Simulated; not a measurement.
# Ga2Se3: the cost of one run

Computed with an electronic-structure code (DFT PBE, scalar-relativistic, plane waves, PAW, unless a step's input says otherwise).

1 further run of the same task is left out (set aside as unsound or not needed).

**1. The system as given**

It takes space group Cc (No. 9, monoclinic). Conventional cell: a = 6.806 Å, b = 11.982 Å, c = 6.768 Å, α = 90.00°, β = 108.61°, γ = 90.00°. Around Ga (site symmetry 1) lie 4 Se at 2.38 to 2.50 Å. Ga (site symmetry 1) has 4 Se at 2.37 to 2.50 Å in its first shell of neighbours. Around Se (site symmetry 1) lie 3 Ga at 2.48 to 2.50 Å. Se (site symmetry 1) is surrounded by 3 Ga at 2.49 Å. Se (site symmetry 1) has 2 Ga at 2.37 to 2.38 Å in its first shell of neighbours.

Coordinates:

```
CELL_PARAMETERS angstrom
3.40296 -5.99107 -0.01139
3.40296 5.99107 -0.01139
-2.13834 0.00000 6.42082
ATOMIC_POSITIONS crystal
Ga 0.21767 0.71903 0.99478
Ga 0.71903 0.21767 0.49478
Ga 0.58628 0.41549 0.99885
Ga 0.41549 0.58628 0.49885
Se 0.61384 0.09841 0.10774
Se 0.09841 0.61384 0.60774
Se 0.25966 0.41497 0.11329
Se 0.41497 0.25966 0.61329
Se 0.95351 0.78073 0.13774
Se 0.78073 0.95351 0.63774
```

This cell was relaxed beforehand with the same method: volume 26.15 Å³/atom, gap on the mesh 1.04 eV.

**2. The gap over the whole zone of the host**

input.yaml reads:

```yaml
crystal:
  lattice:
    - [3.4029611015, -5.9910691395, -0.0113857782]
    - [3.4029611015, 5.9910691395, -0.0113857782]
    - [-2.1383351451, 0.0, 6.4208242023]
  atoms:
    - { symbol: Ga, position: [0.2176679424, 0.7190329009, 0.9947766635] }
    - { symbol: Ga, position: [0.7190329009, 0.2176679424, 0.4947766635] }
    - { symbol: Ga, position: [0.5862790425, 0.415492696, -0.0011502339] }
    - { symbol: Ga, position: [0.415492696, 0.5862790425, 0.4988497661] }
    - { symbol: Se, position: [0.6138364077, 0.0984127005, 0.1077431454] }
    - { symbol: Se, position: [0.0984127005, 0.6138364077, 0.6077431454] }
    - { symbol: Se, position: [0.2596605702, 0.4149744326, 0.1132885559] }
    - { symbol: Se, position: [0.4149744326, 0.2596605702, 0.6132885559] }
    - { symbol: Se, position: [0.9535139516, 0.7807293557, 0.1377418691] }
    - { symbol: Se, position: [0.7807293557, 0.9535139516, 0.6377418691] }
basis:
  ecutwfc: 420
  xc_grid: 2
kpoints:
  mp_grid: { grid: [6, 6, 4] }
  band_path: { path: [VBM, CBM], npoints: 2 }
hamiltonian:
  xc: pbe
scf:
  occupations: { method: gaussian, width: 0.01 }
output:
  forces: true
  stress: true
  eigenvalues: true
```

Launch:

```bash
> dft run input.yaml --threads 4 --pin off --max-ram 10240MiB --backend cpu --events-out ev --progress --plain --runs-dir out
```

**Question.** How long does this run take on 4 threads of Oxide Virtual Turin-like (Zen 5), shared host, and how much memory does it need?

About 87 s, with a peak of 1.4 GiB.
